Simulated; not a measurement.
**C₃H₁₁BO₂: a spread of methods and bases**

How do the results and run time of C₃H₁₁BO₂ respond when the settings are drawn wide?

Computed with an electronic-structure code, Gaussian basis. Level: the settings change from run to run.

## Step 1: The relaxed structure

The structure was relaxed beforehand with PBE0-D4 in a triple-zeta def2 set.

17 atoms, charge 0, spin multiplicity 1.

Atoms are counted from 1 here; the program's logs count them from 0.

Bond lengths: C1–O2 1.413 Å, C1–H7 1.096 Å, C1–H8 1.089 Å, C1–H9 1.096 Å, O2–H10 0.959 Å, B3–C4 1.576 Å, B3–C5 1.572 Å, B3–O6 1.369 Å, C4–H11 1.093 Å, C4–H12 1.094 Å, C4–H13 1.097 Å, C5–H14 1.093 Å, C5–H15 1.092 Å, C5–H16 1.097 Å, O6–H17 0.960 Å. Angles: O2–C1–H7 112.1°, O2–C1–H8 106.7°, O2–C1–H9 111.8°, H7–C1–H8 108.2°, H7–C1–H9 109.0°, H8–C1–H9 108.9°, C1–O2–H10 108.8°, C4–B3–C5 122.3°, C4–B3–O6 120.7°, C5–B3–O6 116.4°, B3–C4–H11 112.3°, B3–C4–H12 113.5°, B3–C4–H13 109.2°, H11–C4–H12 108.0°, H11–C4–H13 106.3°, H12–C4–H13 107.2°, B3–C5–H14 112.0°, B3–C5–H15 112.8° and more.

## Step 2: B97/cc-pVDZ

Options: charge -1, multiplicity 2, density fitting with def2-universal-jkfit.

Input file in.yaml:

```yaml
crystal:
  periodic: [false, false, false]
  atoms:
    - {symbol: C, position_ang: [-1.632030, -1.506916, -0.836320]}
    - {symbol: O, position_ang: [-0.288966, -1.610597, -0.409241]}
    - {symbol: B, position_ang: [0.550487, 0.909809, 0.009350]}
    - {symbol: C, position_ang: [2.014712, 0.420798, 0.328244]}
    - {symbol: C, position_ang: [-0.495815, 1.224044, 1.140368]}
    - {symbol: O, position_ang: [0.189100, 1.248689, -1.266602]}
    - {symbol: H, position_ang: [-2.312031, -1.281999, -0.006985]}
    - {symbol: H, position_ang: [-1.672754, -0.678911, -1.543159]}
    - {symbol: H, position_ang: [-1.971270, -2.420078, -1.338792]}
    - {symbol: H, position_ang: [-0.234537, -2.273316, 0.282341]}
    - {symbol: H, position_ang: [2.043759, -0.283370, 1.163082]}
    - {symbol: H, position_ang: [2.513669, -0.046448, -0.526126]}
    - {symbol: H, position_ang: [2.624654, 1.281780, 0.630194]}
    - {symbol: H, position_ang: [-0.542098, 0.427910, 1.888135]}
    - {symbol: H, position_ang: [-1.499840, 1.404819, 0.750481]}
    - {symbol: H, position_ang: [-0.186969, 2.128611, 1.678886]}
    - {symbol: H, position_ang: [0.880928, 1.054974, -1.903757]}
basis:
  gaussian: {orbitals: cc-pVDZ, fitting: {mean_field: def2-universal-jkfit}}
total_charge: -1
magnetization: {spin_polarized: true, initial_magnetization: 1}
hamiltonian: {xc: {name: B97}}
```

Command:

```sh
$ dft run in.yaml --threads 4 --pin off --events-out ev --progress --plain --max-ram 11315MiB
```

Log:

```text
Functional definition: B97
  name "B97"
  cite "Becke, J. Chem. Phys. 107, 8554 (1997) doi:10.1063/1.475007"
  parameter cx = 0.1943
  parameter cx0 = 0.8094
  parameter cx1 = 0.5073
  parameter cx2 = 0.7481
  parameter css0 = 0.1737
  parameter css1 = 2.3487
  parameter css2 = -2.4868
  parameter cos0 = 0.9454
  parameter cos1 = 0.7471
  parameter cos2 = -4.5961
  exchange = spin_sum(e_x_unif_s*poly(b97_u_x, cx0, cx1, cx2)) + cx*exact_x
  correlation = spin_sum(e_c_pw_same_spin*poly(b97_u_same, css0, css1, css2))
      + integral(e_c_pw_opposite_spin*poly(b97_u_opposite, cos0, cos1, cos2))
652 factors; integrals over basis functions are off by at most 2.4e-1 eV
mean field evaluation 1: about -8047.6062 eV, gradient 4.3e1 eV
mean field evaluation 2: about -8036.7809 eV, gradient 6.2e1 eV
mean field evaluation 4: about -8056.1698 eV, gradient 1.2e1 eV
mean field evaluation 8: about -8057.2161 eV, gradient 4.0e-1 eV
mean field evaluation 16: about -8057.2223 eV, gradient 1.5e-2 eV
mean field evaluation 32: about -8056.8198 eV, gradient 4.7e0 eV
mean field -8057.22234471 eV, -296.0974597865 hartree, gradient 1.3e-5 eV, S^2 0.750363; 4 other end points of the search recorded, 0 dependent functions left out
reference -8057.22238690 eV, -296.0974613371 hartree; 26, 25 occupied and 113, 114 virtual orbitals, 652 factors
Total energy: -8057.22238690 eV, -296.0974613371 hartree
```

Wall time 9.5 s (4 threads of Intel Xeon Platinum 8488C, shared host).

⟨S²⟩ 0.750.

## Step 3: PBE/def2-TZVP

Set apart from the defaults: atoms shaken by 0.08 Å, a point charge of 2.00 e beside it, D3(BJ) with three-body dispersion.

Input file in.yaml:

```yaml
crystal:
  periodic: [false, false, false]
  atoms:
    - {symbol: C, position_ang: [-1.652528, -1.552315, -0.856075]}
    - {symbol: O, position_ang: [-0.266590, -1.521134, -0.325741]}
    - {symbol: B, position_ang: [0.583190, 0.898097, 0.082491]}
    - {symbol: C, position_ang: [1.866997, 0.366378, 0.224911]}
    - {symbol: C, position_ang: [-0.441638, 1.225574, 1.174886]}
    - {symbol: O, position_ang: [0.250142, 1.247529, -1.385094]}
    - {symbol: H, position_ang: [-2.291139, -1.206369, -0.063646]}
    - {symbol: H, position_ang: [-1.555668, -0.685825, -1.590752]}
    - {symbol: H, position_ang: [-2.161817, -2.368465, -1.229630]}
    - {symbol: H, position_ang: [-0.338867, -2.438355, 0.376780]}
    - {symbol: H, position_ang: [2.191567, -0.203666, 1.187386]}
    - {symbol: H, position_ang: [2.430215, 0.151432, -0.517907]}
    - {symbol: H, position_ang: [2.677608, 1.332878, 0.660472]}
    - {symbol: H, position_ang: [-0.605277, 0.426452, 1.942324]}
    - {symbol: H, position_ang: [-1.354825, 1.444089, 0.719987]}
    - {symbol: H, position_ang: [-0.156346, 2.118131, 1.742934]}
    - {symbol: H, position_ang: [0.740555, 1.000269, -1.681149]}
basis:
  gaussian: {orbitals: def2-TZVP, point_charges: [{charge: 2.00, position_ang: [7.619, 0.317, -0.835]}]}
hamiltonian: {xc: {name: PBE}, dispersion: d3bjatm}
output: {forces: true}
```

Same command.

Log:

```text
Functional definition: PBE
  name "PBE"
  cite "Perdew, Burke & Ernzerhof, Phys. Rev. Lett. 77, 3865 (1996) doi:10.1103/PhysRevLett.77.3865"
  parent pbe
  parameter kappa = 0.804
  parameter beta = 0.06672455060314922
  exchange = pbe_x(kappa = kappa, mu = beta*pi^2/3)
  correlation = pbe_c(beta = beta)
1495 factors; their error is unknown
mean field evaluation 1: about -8015.1542 eV, gradient 1.2e2 eV
mean field evaluation 2: about -7877.3969 eV, gradient 2.4e2 eV
mean field evaluation 4: about -8044.0694 eV, gradient 1.9e1 eV
mean field evaluation 8: about -8044.8333 eV, gradient 4.1e-1 eV
mean field evaluation 16: about -8044.7908 eV, gradient 1.1e-2 eV
mean field -8044.79074945 eV, -295.6406070873 hartree, gradient 3.3e-5 eV, S^2 0.000000; 0 other end points of the search recorded, 0 dependent functions left out
the calculation of the forces begins
reference -8044.79079829 eV, -295.6406088821 hartree; 25, 25 occupied and 227, 227 virtual orbitals, 1495 factors
Total energy: -8045.10490832 eV, -295.6521522129 hartree
Atom 0 at    -1.652528    -1.552315    -0.856075 Å, force     1.875714     4.952901     0.216829 eV/Å
Atom 1 at    -0.266590    -1.521134    -0.325741 Å, force    -1.383292    -5.450639     2.461745 eV/Å
Atom 2 at     0.583190     0.898097     0.082491 Å, force    -5.914547     2.411688    -3.609794 eV/Å
Atom 3 at     1.866997     0.366378     0.224911 Å, force     5.579785     1.563044     8.797296 eV/Å
Atom 4 at    -0.441638     1.225574     1.174886 Å, force     0.927169    -0.493937     1.304538 eV/Å
Atom 5 at     0.250142     1.247529    -1.385094 Å, force   -51.548685    25.546369    35.501947 eV/Å
Atom 6 at    -2.291139    -1.206369    -0.063646 Å, force    -0.589816     0.508052     0.710179 eV/Å
Atom 7 at    -1.555668    -0.685825    -1.590752 Å, force    -0.681179    -1.123851     0.404458 eV/Å
Atom 8 at    -2.161817    -2.368465    -1.229630 Å, force    -0.022392    -2.670557    -1.275694 eV/Å
Atom 9 at    -0.338867    -2.438355     0.376780 Å, force     0.831353     3.786486    -2.564464 eV/Å
Atom 10 at     2.191567    -0.203666     1.187386 Å, force    -1.059217     0.026566    -1.555212 eV/Å
Atom 11 at     2.430215     0.151432    -0.517907 Å, force     3.606323    -2.348433    -5.561389 eV/Å
Atom 12 at     2.677608     1.332878     0.660472 Å, force    -2.314148    -1.480363    -1.065333 eV/Å
Atom 13 at    -0.605277     0.426452     1.942324 Å, force     0.246836     0.339221    -0.532733 eV/Å
Atom 14 at    -1.354825     1.444089     0.719987 Å, force    -1.921510     0.427453    -0.733082 eV/Å
Atom 15 at    -0.156346     2.118131     1.742934 Å, force     0.126266     0.230832     0.124110 eV/Å
Atom 16 at     0.740555     1.000269    -1.681149 Å, force    52.297143   -26.240046   -32.625169 eV/Å
Dipole moment:    -0.355579    -0.537798     0.304663 e Å
```

Wall time 2.5 s (4 threads of Intel Xeon Platinum 8488C, shared host).

Largest force 67.604 eV/Å, dipole 3.43 D.

## Step 4: PBE/aug-pcseg-2

Set apart from the defaults: D3(BJ) with three-body dispersion.

Input file in.yaml:

```yaml
crystal:
  periodic: [false, false, false]
  atoms:
    - {symbol: C, position_ang: [-1.632030, -1.506916, -0.836320]}
    - {symbol: O, position_ang: [-0.288966, -1.610597, -0.409241]}
    - {symbol: B, position_ang: [0.550487, 0.909809, 0.009350]}
    - {symbol: C, position_ang: [2.014712, 0.420798, 0.328244]}
    - {symbol: C, position_ang: [-0.495815, 1.224044, 1.140368]}
    - {symbol: O, position_ang: [0.189100, 1.248689, -1.266602]}
    - {symbol: H, position_ang: [-2.312031, -1.281999, -0.006985]}
    - {symbol: H, position_ang: [-1.672754, -0.678911, -1.543159]}
    - {symbol: H, position_ang: [-1.971270, -2.420078, -1.338792]}
    - {symbol: H, position_ang: [-0.234537, -2.273316, 0.282341]}
    - {symbol: H, position_ang: [2.043759, -0.283370, 1.163082]}
    - {symbol: H, position_ang: [2.513669, -0.046448, -0.526126]}
    - {symbol: H, position_ang: [2.624654, 1.281780, 0.630194]}
    - {symbol: H, position_ang: [-0.542098, 0.427910, 1.888135]}
    - {symbol: H, position_ang: [-1.499840, 1.404819, 0.750481]}
    - {symbol: H, position_ang: [-0.186969, 2.128611, 1.678886]}
    - {symbol: H, position_ang: [0.880928, 1.054974, -1.903757]}
basis:
  gaussian: {orbitals: aug-pcseg-2}
hamiltonian: {xc: {name: PBE}, dispersion: d3bjatm}
output: {forces: true}
```

The command is unchanged.

Log:

```text
Functional definition: PBE
  name "PBE"
  cite "Perdew, Burke & Ernzerhof, Phys. Rev. Lett. 77, 3865 (1996) doi:10.1103/PhysRevLett.77.3865"
  parent pbe
  parameter kappa = 0.804
  parameter beta = 0.06672455060314922
  exchange = pbe_x(kappa = kappa, mu = beta*pi^2/3)
  correlation = pbe_c(beta = beta)
1877 factors; their error is unknown
mean field evaluation 1: about -8028.2112 eV, gradient 1.1e2 eV
mean field evaluation 2: about -7931.7208 eV, gradient 2.2e2 eV
mean field evaluation 4: about -8054.8637 eV, gradient 2.1e1 eV
mean field evaluation 8: about -8055.7222 eV, gradient 4.1e-1 eV
mean field evaluation 16: about -8055.6409 eV, gradient 1.1e-2 eV
mean field -8055.64087977 eV, -296.0393420221 hartree, gradient 1.4e-5 eV, S^2 0.000000; 0 other end points of the search recorded, 0 dependent functions left out
the calculation of the forces begins
reference -8055.64096178 eV, -296.0393450360 hartree; 25, 25 occupied and 504, 504 virtual orbitals, 1877 factors
Total energy: -8055.95049125 eV, -296.0507200342 hartree
Atom 0 at    -1.632030    -1.506916    -0.836320 Å, force    -0.294457    -0.018482    -0.079692 eV/Å
Atom 1 at    -0.288966    -1.610597    -0.409241 Å, force     0.503136     0.251048    -0.170397 eV/Å
Atom 2 at     0.550487     0.909809     0.009350 Å, force     0.105700    -0.074315     0.282973 eV/Å
Atom 3 at     2.014712     0.420798     0.328244 Å, force    -0.090882     0.022992    -0.024788 eV/Å
Atom 4 at    -0.495815     1.224044     1.140368 Å, force     0.039117    -0.017335    -0.074099 eV/Å
Atom 5 at     0.189100     1.248689    -1.266602 Å, force    -0.463249     0.208806    -0.110602 eV/Å
Atom 6 at    -2.312031    -1.281999    -0.006985 Å, force    -0.157056     0.053464     0.160314 eV/Å
Atom 7 at    -1.672754    -0.678911    -1.543159 Å, force    -0.014144     0.168357    -0.143354 eV/Å
Atom 8 at    -1.971270    -2.420078    -1.338792 Å, force    -0.093720    -0.176827    -0.111152 eV/Å
Atom 9 at    -0.234537    -2.273316     0.282341 Å, force     0.039629    -0.314707     0.336772 eV/Å
Atom 10 at     2.043759    -0.283370     1.163082 Å, force     0.018303    -0.131150     0.159789 eV/Å
Atom 11 at     2.513669    -0.046448    -0.526126 Å, force     0.103684    -0.085087    -0.160364 eV/Å
Atom 12 at     2.624654     1.281780     0.630194 Å, force     0.122234     0.145223     0.060763 eV/Å
Atom 13 at    -0.542098     0.427910     1.888135 Å, force    -0.008933    -0.139077     0.141037 eV/Å
Atom 14 at    -1.499840     1.404819     0.750481 Å, force    -0.196279     0.038019    -0.061838 eV/Å
Atom 15 at    -0.186969     2.128611     1.678886 Å, force     0.046938     0.161658     0.107628 eV/Å
Atom 16 at     0.880928     1.054974    -1.903757 Å, force     0.339979    -0.092587    -0.312992 eV/Å
Dipole moment:    -0.014012    -0.348250     0.036584 e Å
```

Wall time 8 s (4 threads of Intel Xeon Platinum 8488C, shared host); peak memory 0.98 GiB.

Largest force 0.588 eV/Å, dipole 1.68 D.

## Step 5: revPBE/def2-mTZVP

Set apart from the defaults: atoms shaken by 0.08 Å, density fitting with def2-universal-jkfit, D4 dispersion.

Input file in.yaml:

```yaml
crystal:
  periodic: [false, false, false]
  atoms:
    - {symbol: C, position_ang: [-1.660428, -1.453148, -0.946342]}
    - {symbol: O, position_ang: [-0.316030, -1.623765, -0.381148]}
    - {symbol: B, position_ang: [0.642975, 0.892415, -0.080613]}
    - {symbol: C, position_ang: [2.001512, 0.411767, 0.407121]}
    - {symbol: C, position_ang: [-0.458342, 1.295457, 1.124931]}
    - {symbol: O, position_ang: [0.245283, 1.268047, -1.318846]}
    - {symbol: H, position_ang: [-2.242345, -1.293034, -0.042370]}
    - {symbol: H, position_ang: [-1.762805, -0.669640, -1.557871]}
    - {symbol: H, position_ang: [-1.895553, -2.423669, -1.440386]}
    - {symbol: H, position_ang: [-0.285615, -2.172789, 0.213404]}
    - {symbol: H, position_ang: [2.009528, -0.393758, 1.135458]}
    - {symbol: H, position_ang: [2.561161, -0.107705, -0.594515]}
    - {symbol: H, position_ang: [2.639800, 1.307826, 0.679445]}
    - {symbol: H, position_ang: [-0.359572, 0.428617, 2.113183]}
    - {symbol: H, position_ang: [-1.473082, 1.351375, 0.716422]}
    - {symbol: H, position_ang: [-0.232189, 2.251552, 1.722505]}
    - {symbol: H, position_ang: [0.872336, 1.039310, -1.925488]}
basis:
  gaussian: {orbitals: def2-mTZVP, fitting: {mean_field: def2-universal-jkfit}}
hamiltonian: {xc: {name: revPBE}, dispersion: d4}
output: {forces: true}
```

Launched as before.

Log:

```text
Functional definition: revPBE
  name "revPBE"
  cite "Zhang & Yang, Phys. Rev. Lett. 80, 890 (1998) doi:10.1103/PhysRevLett.80.890"
  cite "Perdew, Burke & Ernzerhof, Phys. Rev. Lett. 77, 3865 (1996) doi:10.1103/PhysRevLett.77.3865"
  parameter kappa = 1.245
  parameter beta = 0.06672455060314922
  exchange = pbe_x(kappa = kappa, mu = beta*pi^2/3)
  correlation = pbe_c(beta = beta)
652 factors; integrals over basis functions are off by at most 8.8e-1 eV
mean field evaluation 1: about -8036.2380 eV, gradient 1.1e2 eV
mean field evaluation 2: about -7984.6614 eV, gradient 1.8e2 eV
mean field evaluation 4: about -8059.2003 eV, gradient 1.7e1 eV
mean field evaluation 8: about -8059.7675 eV, gradient 1.4e-1 eV
mean field evaluation 16: about -8059.7670 eV, gradient 6.3e-5 eV
mean field -8059.76702309 eV, -296.1909749922 hartree, gradient 6.3e-5 eV, S^2 0.000000; 0 other end points of the search recorded, 0 dependent functions left out
the calculation of the forces begins
reference -8059.76708977 eV, -296.1909774427 hartree; 25, 25 occupied and 132, 132 virtual orbitals, 652 factors
Total energy: -8060.70454145 eV, -296.2254281565 hartree
Atom 0 at    -1.660428    -1.453148    -0.946342 Å, force     1.191304    -4.710287     3.822261 eV/Å
Atom 1 at    -0.316030    -1.623765    -0.381148 Å, force     0.233746    10.783969   -11.691237 eV/Å
Atom 2 at     0.642975     0.892415    -0.080613 Å, force    -2.558100     1.046925     3.110375 eV/Å
Atom 3 at     2.001512     0.411767     0.407121 Å, force     2.953714    -0.995044    -3.470881 eV/Å
Atom 4 at    -0.458342     1.295457     1.124931 Å, force     1.557942    -1.572857     2.184979 eV/Å
Atom 5 at     0.245283     1.268047    -1.318846 Å, force    -2.844750     0.979101     2.121126 eV/Å
Atom 6 at    -2.242345    -1.293034    -0.042370 Å, force    -1.113459    -0.000275    -0.083684 eV/Å
Atom 7 at    -1.762805    -0.669640    -1.557871 Å, force     0.294154     3.232288    -2.531784 eV/Å
Atom 8 at    -1.895553    -2.423669    -1.440386 Å, force    -0.459203     0.536265     0.001990 eV/Å
Atom 9 at    -0.285615    -2.172789     0.213404 Å, force    -0.111703    -9.756412    10.455424 eV/Å
Atom 10 at     2.009528    -0.393758     1.135458 Å, force    -0.008796     0.132606     0.517603 eV/Å
Atom 11 at     2.561161    -0.107705    -0.594515 Å, force    -0.849733     1.197165     2.285312 eV/Å
Atom 12 at     2.639800     1.307826     0.679445 Å, force    -0.371331    -0.917659     0.081127 eV/Å
Atom 13 at    -0.359572     0.428617     2.113183 Å, force    -0.594897     2.027097    -2.755666 eV/Å
Atom 14 at    -1.473082     1.351375     0.716422 Å, force    -0.273825    -0.071374     0.361043 eV/Å
Atom 15 at    -0.232189     2.251552     1.722505 Å, force    -0.162103    -0.854299    -1.023064 eV/Å
Atom 16 at     0.872336     1.039310    -1.925488 Å, force     3.117039    -1.057210    -3.384924 eV/Å
Dipole moment:    -0.040050    -0.337353    -0.110395 e Å
```

Wall time 1.4 s (4 threads of Intel Xeon Platinum 8488C, shared host).

Largest force 15.907 eV/Å, dipole 1.72 D.

## Step 6: r2SCAN/pcseg-2

Set apart from the defaults: D3(BJ) dispersion.

Input file in.yaml:

```yaml
crystal:
  periodic: [false, false, false]
  atoms:
    - {symbol: C, position_ang: [-1.632030, -1.506916, -0.836320]}
    - {symbol: O, position_ang: [-0.288966, -1.610597, -0.409241]}
    - {symbol: B, position_ang: [0.550487, 0.909809, 0.009350]}
    - {symbol: C, position_ang: [2.014712, 0.420798, 0.328244]}
    - {symbol: C, position_ang: [-0.495815, 1.224044, 1.140368]}
    - {symbol: O, position_ang: [0.189100, 1.248689, -1.266602]}
    - {symbol: H, position_ang: [-2.312031, -1.281999, -0.006985]}
    - {symbol: H, position_ang: [-1.672754, -0.678911, -1.543159]}
    - {symbol: H, position_ang: [-1.971270, -2.420078, -1.338792]}
    - {symbol: H, position_ang: [-0.234537, -2.273316, 0.282341]}
    - {symbol: H, position_ang: [2.043759, -0.283370, 1.163082]}
    - {symbol: H, position_ang: [2.513669, -0.046448, -0.526126]}
    - {symbol: H, position_ang: [2.624654, 1.281780, 0.630194]}
    - {symbol: H, position_ang: [-0.542098, 0.427910, 1.888135]}
    - {symbol: H, position_ang: [-1.499840, 1.404819, 0.750481]}
    - {symbol: H, position_ang: [-0.186969, 2.128611, 1.678886]}
    - {symbol: H, position_ang: [0.880928, 1.054974, -1.903757]}
basis:
  gaussian: {orbitals: pcseg-2}
hamiltonian: {xc: {name: r2SCAN}, dispersion: d3bj}
output: {forces: true}
```

Launched as before.

Log:

```text
Warning: the engine holds no damping parameters fitted to this dispersion correction and functional, so the run takes those fitted to r2scan beside the three-body term, which d3bj leaves out (hamiltonian.dispersion, under Limitations)
Functional definition: r2SCAN
  name "r2SCAN"
  cite "Furness, Kaplan, Ning, Perdew & Sun, J. Phys. Chem. Lett. 11, 8208 (2020) doi:10.1021/acs.jpclett.0c02405"
  cite "Furness, Kaplan, Ning, Perdew & Sun, J. Phys. Chem. Lett. 11, 9248 (2020) doi:10.1021/acs.jpclett.0c03077"
  parent r2scan
  parameter k0 = 0.174
  parameter k1 = 0.065
  parameter a1 = 4.9479
  exchange = r2scan_x(k0 = k0, k1 = k1, a1 = a1)
  correlation = r2scan_c
1538 factors; their error is unknown
mean field evaluation 1: about -8039.6573 eV, gradient 1.0e2 eV
mean field evaluation 2: about -8016.4600 eV, gradient 1.4e2 eV
mean field evaluation 4: about -8061.1819 eV, gradient 8.7e0 eV
mean field evaluation 8: about -8061.3495 eV, gradient 3.5e-1 eV
mean field evaluation 16: about -8061.2642 eV, gradient 3.6e-4 eV
mean field -8061.26419335 eV, -296.2459949845 hartree, gradient 6.9e-5 eV, S^2 0.000000; 0 other end points of the search recorded, 0 dependent functions left out
the calculation of the forces begins
reference -8061.26421280 eV, -296.2459956994 hartree; 25, 25 occupied and 309, 309 virtual orbitals, 1538 factors
Total energy: -8061.36054123 eV, -296.2495357039 hartree
Atom 0 at    -1.632030    -1.506916    -0.836320 Å, force    -0.350410     0.035166    -0.116623 eV/Å
Atom 1 at    -0.288966    -1.610597    -0.409241 Å, force     0.331022     0.036561     0.072834 eV/Å
Atom 2 at     0.550487     0.909809     0.009350 Å, force     0.046184    -0.032098     0.129325 eV/Å
Atom 3 at     2.014712     0.420798     0.328244 Å, force    -0.003285    -0.015251     0.004940 eV/Å
Atom 4 at    -0.495815     1.224044     1.140368 Å, force    -0.017090    -0.016621    -0.001766 eV/Å
Atom 5 at     0.189100     1.248689    -1.266602 Å, force    -0.057941     0.032474    -0.117763 eV/Å
Atom 6 at    -2.312031    -1.281999    -0.006985 Å, force     0.018349    -0.006004    -0.015769 eV/Å
Atom 7 at    -1.672754    -0.678911    -1.543159 Å, force     0.010953    -0.033575     0.031814 eV/Å
Atom 8 at    -1.971270    -2.420078    -1.338792 Å, force     0.008444     0.024622     0.015444 eV/Å
Atom 9 at    -0.234537    -2.273316     0.282341 Å, force    -0.005537    -0.022872     0.019954 eV/Å
Atom 10 at     2.043759    -0.283370     1.163082 Å, force     0.013558     0.022219    -0.020656 eV/Å
Atom 11 at     2.513669    -0.046448    -0.526126 Å, force    -0.006536     0.016594     0.024942 eV/Å
Atom 12 at     2.624654     1.281780     0.630194 Å, force    -0.008552    -0.033856    -0.005867 eV/Å
Atom 13 at    -0.542098     0.427910     1.888135 Å, force    -0.003110     0.032127    -0.014371 eV/Å
Atom 14 at    -1.499840     1.404819     0.750481 Å, force     0.025741    -0.000678     0.016962 eV/Å
Atom 15 at    -0.186969     2.128611     1.678886 Å, force    -0.016227    -0.029871    -0.008899 eV/Å
Atom 16 at     0.880928     1.054974    -1.903757 Å, force     0.014439    -0.008936    -0.014502 eV/Å
Dipole moment:    -0.016138    -0.362710     0.043134 e Å
```

Run time: 5.5 s. Hardware: 4 threads of Intel Xeon Platinum 8488C, shared host.

Largest force 0.371 eV/Å, dipole 1.76 D.

(Part 1 of 2 ends here.)
